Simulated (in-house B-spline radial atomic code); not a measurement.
# Bk⁷¹⁺: excited configurations

How much energy does it take to promote electrons of Bk⁷¹⁺ to other shells? Each configuration is solved by itself and compared with the reference.

Program: in-house B-spline radial atomic code version 1. Level of theory: Dirac-Hartree-Fock, average of configuration, Fermi nucleus, basis-set limit. These are calculated values, not measurements, unless marked.

### Step 1. The atom as given

* element: berkelium (Z = 97)
* charge: +71
* electrons: 26
* configuration: [Ar] 3d8
* Hamiltonian: Dirac-Coulomb
* nucleus: Fermi, rms radius 5.815 fm

The outer shells:

[Ar] 3d8
```
[Ar] core
3d [↑↓][↑↓][↑↓][↑ ][↑ ]
```

The boxes draw the filling by Hund's rule, which heavy ions in jj coupling don't follow; these runs average over all states of the configuration.

The run's settings:

```ini
Z = 97
electrons = 26.0
configuration = [Ar] 3d8
hamiltonian = dirac
method = hf
spin_polarised = False
nucleus = fermi
rms_radius = 5.815319278795736
mass_number = 247
atomic_mass = 247.070305889
speed_of_light = 137.035999084
```

This reference run was done before. Its total energy is -27079.595347 hartree, and its levels are (the highest eight at most):

| orbital | occupation | energy (eV) | <r> (bohr) |
| --- | --- | --- | --- |
| 2s1/2 | 2 | -30511.6 | 0.05182 |
| 2p1/2 | 2 | -29657.5 | 0.04166 |
| 2p3/2 | 4 | -24615.3 | 0.05243 |
| 3s1/2 | 2 | -11288.0 | 0.1321 |
| 3p1/2 | 2 | -10917.6 | 0.1234 |
| 3p3/2 | 4 | -9651.12 | 0.1408 |
| 3d3/2 | 3.2 | -9130.43 | 0.1205 |
| 3d5/2 | 4.8 | -8876.84 | 0.1256 |

### Step 2. Run with [Ar] 3d7 6g1

Settings: those of step 1 with these lines changed.

```diff
@@ -2,3 +2,3 @@
 electrons = 26.0
-configuration = [Ar] 3d8
+configuration = [Ar] 3d7 6g1
 hamiltonian = dirac
```

The program writes no log. Results of the run, from its result record (rounded, main fields):

```text
{
  "status": "converged",
  "iterations": 7,
  "energy [hartree]": {"total": -26822.3476363, "kinetic": 34881.8743991, "nuclear": -64794.0670279, "coulomb": 3393.35337682, "exact_exchange": -303.508384345},
  "breit [hartree]": {"gaunt": 45.27787, "retardation": -4.446998, "frequency_dependence": -1.248168},
  "qed [hartree]": {"self_energy": 42.26436, "uehling": -11.50884, "wichmann_kroll": 0.648865},
  "recoil [hartree]": 0.03668562,
  "total_with_corrections [hartree]": -26751.3238644,
  "orbitals [hartree, bohr; first row names the columns]": [
    ["name", "occ", "eps", "<r>"],
    ["1s1/2", 2.0, -5068.8336, 0.012599],
    ["2s1/2", 2.0, -1127.7836, 0.05179],
    ["2p1/2", 2.0, -1096.505, 0.041635],
    ["2p3/2", 4.0, -911.04605, 0.052386],
    ["3s1/2", 2.0, -419.28783, 0.13167],
    ["3p1/2", 2.0, -405.81613, 0.12297],
    ["3p3/2", 4.0, -358.88085, 0.14019],
    ["3d3/2", 2.8, -340.48419, 0.11986],
    ["3d5/2", 4.2, -331.05187, 0.12492],
    ["6g7/2", 0.44444, -72.665129, 0.60215],
    ["6g9/2", 0.55556, -72.492221, 0.60421]
  ],
  "sum_r [bohr^k]": {"-1": 668.2027, "1": 2.955183, "2": 0.7242859},
  "energy_minus_base [hartree]": 257.247711,
  "energy_minus_base_with_corrections [hartree]": 256.877749
}
```

Wall time 0.51 s (1 thread, shared host).

energy_minus_base is the energy less that of the reference run.

### Step 3. [Ar] 3d7 4p1

Settings: those of step 2 with these lines changed.

```diff
@@ -2,3 +2,3 @@
 electrons = 26.0
-configuration = [Ar] 3d7 6g1
+configuration = [Ar] 3d7 4p1
 hamiltonian = dirac
```

Result record:

```text
{
  "status": "converged",
  "iterations": 7,
  "energy [hartree]": {"total": -26942.8176253, "kinetic": 35028.8939671, "nuclear": -65120.0738975, "coulomb": 3453.26585221, "exact_exchange": -304.903547098},
  "breit [hartree]": {"gaunt": 45.58199, "retardation": -4.496223, "frequency_dependence": -1.260924},
  "qed [hartree]": {"self_energy": 42.30032, "uehling": -11.51219, "wichmann_kroll": 0.6491327},
  "recoil [hartree]": 0.03666992,
  "total_with_corrections [hartree]": -26871.5188549,
  "orbitals [hartree, bohr; first row names the columns]": [
    ["name", "occ", "eps", "<r>"],
    ["1s1/2", 2.0, -5065.6392, 0.0126],
    ["2s1/2", 2.0, -1125.1325, 0.051802],
    ["2p1/2", 2.0, -1093.7646, 0.041645],
    ["2p3/2", 4.0, -908.4219, 0.052401],
    ["3s1/2", 2.0, -417.24778, 0.13177],
    ["3p1/2", 2.0, -403.74872, 0.12307],
    ["3p3/2", 4.0, -356.90793, 0.14034],
    ["3d3/2", 2.8, -338.35902, 0.12001],
    ["3d5/2", 4.2, -328.95664, 0.12507],
    ["4p1/2", 0.33333, -204.2948, 0.25109],
    ["4p3/2", 0.66667, -187.42382, 0.27519]
  ],
  "sum_r [bohr^k]": {"-1": 671.5636, "1": 2.621236, "2": 0.3958441},
  "energy_minus_base [hartree]": 136.777722,
  "energy_minus_base_with_corrections [hartree]": 136.682758
}
```

It took 0.35 s on 1 thread, shared host.

### Step 4. Configuration [Ar] 3d7 7d1

Settings: those of step 3 with these lines changed.

```diff
@@ -2,3 +2,3 @@
 electrons = 26.0
-configuration = [Ar] 3d7 4p1
+configuration = [Ar] 3d7 7d1
 hamiltonian = dirac
```

Result record:

```text
{
  "status": "converged",
  "iterations": 7,
  "energy [hartree]": {"total": -26805.5093844, "kinetic": 34865.8261536, "nuclear": -64747.3455372, "coulomb": 3379.59706065, "exact_exchange": -303.587061471},
  "breit [hartree]": {"gaunt": 45.30088, "retardation": -4.451865, "frequency_dependence": -1.248277},
  "qed [hartree]": {"self_energy": 42.26461, "uehling": -11.50864, "wichmann_kroll": 0.648854},
  "recoil [hartree]": 0.03660806,
  "total_with_corrections [hartree]": -26734.4672117,
  "orbitals [hartree, bohr; first row names the columns]": [
    ["name", "occ", "eps", "<r>"],
    ["1s1/2", 2.0, -5069.3125, 0.012599],
    ["2s1/2", 2.0, -1128.2941, 0.051792],
    ["2p1/2", 2.0, -1097.0056, 0.041636],
    ["2p3/2", 4.0, -911.55837, 0.052388],
    ["3s1/2", 2.0, -419.87877, 0.13168],
    ["3p1/2", 2.0, -406.40006, 0.12298],
    ["3p3/2", 4.0, -359.47467, 0.1402],
    ["3d3/2", 2.8, -341.06485, 0.11987],
    ["3d5/2", 4.2, -331.63636, 0.12493],
    ["7d3/2", 0.4, -56.094731, 0.92031],
    ["7d5/2", 0.6, -55.488425, 0.93095]
  ],
  "sum_r [bohr^k]": {"-1": 667.721, "1": 3.278746, "2": 1.280158},
  "energy_minus_base [hartree]": 274.085963,
  "energy_minus_base_with_corrections [hartree]": 273.734401
}
```

Run time: 0.39 s. Hardware: 1 thread, shared host.

### Step 5. [Ne] 3s2 3p5 3d8 7g1

Settings: those of step 4 with these lines changed.

```diff
@@ -2,3 +2,3 @@
 electrons = 26.0
-configuration = [Ar] 3d7 7d1
+configuration = [Ne] 3s2 3p5 3d8 7g1
 hamiltonian = dirac
```

Result record:

```text
{
  "status": "converged",
  "iterations": 7,
  "energy [hartree]": {"total": -26762.8301319, "kinetic": 34761.3273827, "nuclear": -64607.0656966, "coulomb": 3383.71858669, "exact_exchange": -300.810404708},
  "breit [hartree]": {"gaunt": 44.87813, "retardation": -4.39654, "frequency_dependence": -1.214273},
  "qed [hartree]": {"self_energy": 42.15855, "uehling": -11.49577, "wichmann_kroll": 0.6479173},
  "recoil [hartree]": 0.03659331,
  "total_with_corrections [hartree]": -26692.215528,
  "orbitals [hartree, bohr; first row names the columns]": [
    ["name", "occ", "eps", "<r>"],
    ["1s1/2", 2.0, -5070.2398, 0.012598],
    ["2s1/2", 2.0, -1127.9989, 0.051781],
    ["2p1/2", 2.0, -1096.8343, 0.041655],
    ["2p3/2", 4.0, -911.22417, 0.052427],
    ["3s1/2", 2.0, -419.17735, 0.13173],
    ["3p1/2", 1.6667, -406.16639, 0.12297],
    ["3p3/2", 3.3333, -359.31938, 0.14018],
    ["3d3/2", 3.2, -340.45612, 0.11995],
    ["3d5/2", 4.8, -331.05698, 0.125],
    ["7g7/2", 0.44444, -53.377514, 0.87068],
    ["7g9/2", 0.55556, -53.267267, 0.873]
  ],
  "sum_r [bohr^k]": {"-1": 666.2747, "1": 3.213258, "2": 1.171436},
  "energy_minus_base [hartree]": 316.765215,
  "energy_minus_base_with_corrections [hartree]": 315.986085
}
```

It took 0.54 s on 1 thread, shared host.

### Step 6. Configuration [Ar] 3d7 5p1

Settings: those of step 5 with these lines changed.

```diff
@@ -2,3 +2,3 @@
 electrons = 26.0
-configuration = [Ne] 3s2 3p5 3d8 7g1
+configuration = [Ar] 3d7 5p1
 hamiltonian = dirac
```

Result record:

```text
{
  "status": "converged",
  "iterations": 7,
  "energy [hartree]": {"total": -26868.8075842, "kinetic": 34941.4642483, "nuclear": -64920.8072857, "coulomb": 3414.54514466, "exact_exchange": -304.009691452},
  "breit [hartree]": {"gaunt": 45.42107, "retardation": -4.470807, "frequency_dependence": -1.2544},
  "qed [hartree]": {"self_energy": 42.28201, "uehling": -11.51051, "wichmann_kroll": 0.6489974},
  "recoil [hartree]": 0.03665966,
  "total_with_corrections [hartree]": -26797.654564,
  "orbitals [hartree, bohr; first row names the columns]": [
    ["name", "occ", "eps", "<r>"],
    ["1s1/2", 2.0, -5067.6084, 0.0126],
    ["2s1/2", 2.0, -1126.819, 0.051796],
    ["2p1/2", 2.0, -1095.4961, 0.04164],
    ["2p3/2", 4.0, -910.09367, 0.052393],
    ["3s1/2", 2.0, -418.59686, 0.13171],
    ["3p1/2", 2.0, -405.11047, 0.123],
    ["3p3/2", 4.0, -358.21439, 0.14024],
    ["3d3/2", 2.8, -339.75824, 0.11992],
    ["3d5/2", 4.2, -330.3392, 0.12498],
    ["5p1/2", 0.33333, -124.44015, 0.4203],
    ["5p3/2", 0.66667, -116.32568, 0.4507]
  ],
  "sum_r [bohr^k]": {"-1": 669.5093, "1": 2.793272, "2": 0.5331912},
  "energy_minus_base [hartree]": 210.787763,
  "energy_minus_base_with_corrections [hartree]": 210.547049
}
```

Wall time 0.37 s (1 thread, shared host).

### Step 7. All configurations in order

| net move | configuration | energy above the reference (eV) | with Breit, QED, recoil (eV) | largest <r> (bohr) |
| --- | --- | --- | --- | --- |
| 3d → 4p | [Ar] 3d7 4p1 | 3721.91 | 3719.33 | 0.275 |
| 3d → 5p | [Ar] 3d7 5p1 | 5735.83 | 5729.28 | 0.451 |
| 3d → 6g | [Ar] 3d7 6g1 | 7000.07 | 6990.00 | 0.604 |
| 3d → 7d | [Ar] 3d7 7d1 | 7458.26 | 7448.69 | 0.931 |
| 3p → 7g | [Ne] 3s2 3p5 3d8 7g1 | 8619.62 | 8598.42 | 0.873 |

Quantum defects of the promoted electron, δ = n − ζ/√(−2ε) with ζ = 72 and ε its orbital energy in hartree:

| promotion | δ |
| --- | --- |
| 3d → 4p | 0.336 |
| 3d → 5p | 0.334 |
| 3d → 6g | 0.024 |
| 3d → 7d | 0.180 |
| 3p → 7g | 0.028 |

What this shows: The energies run from 3721.91 eV (3d → 4p) to 8619.62 eV (3p → 7g). Of those tabulated, the defect is largest for 4p (0.34) and least for 6g (0.02); at this charge much of the defect is relativistic. Two partly filled shells share a symmetry and can mix in the average, which may lower the energy, for: 3d → 7d. These are averages over configurations, without correlation, not spectroscopic levels.
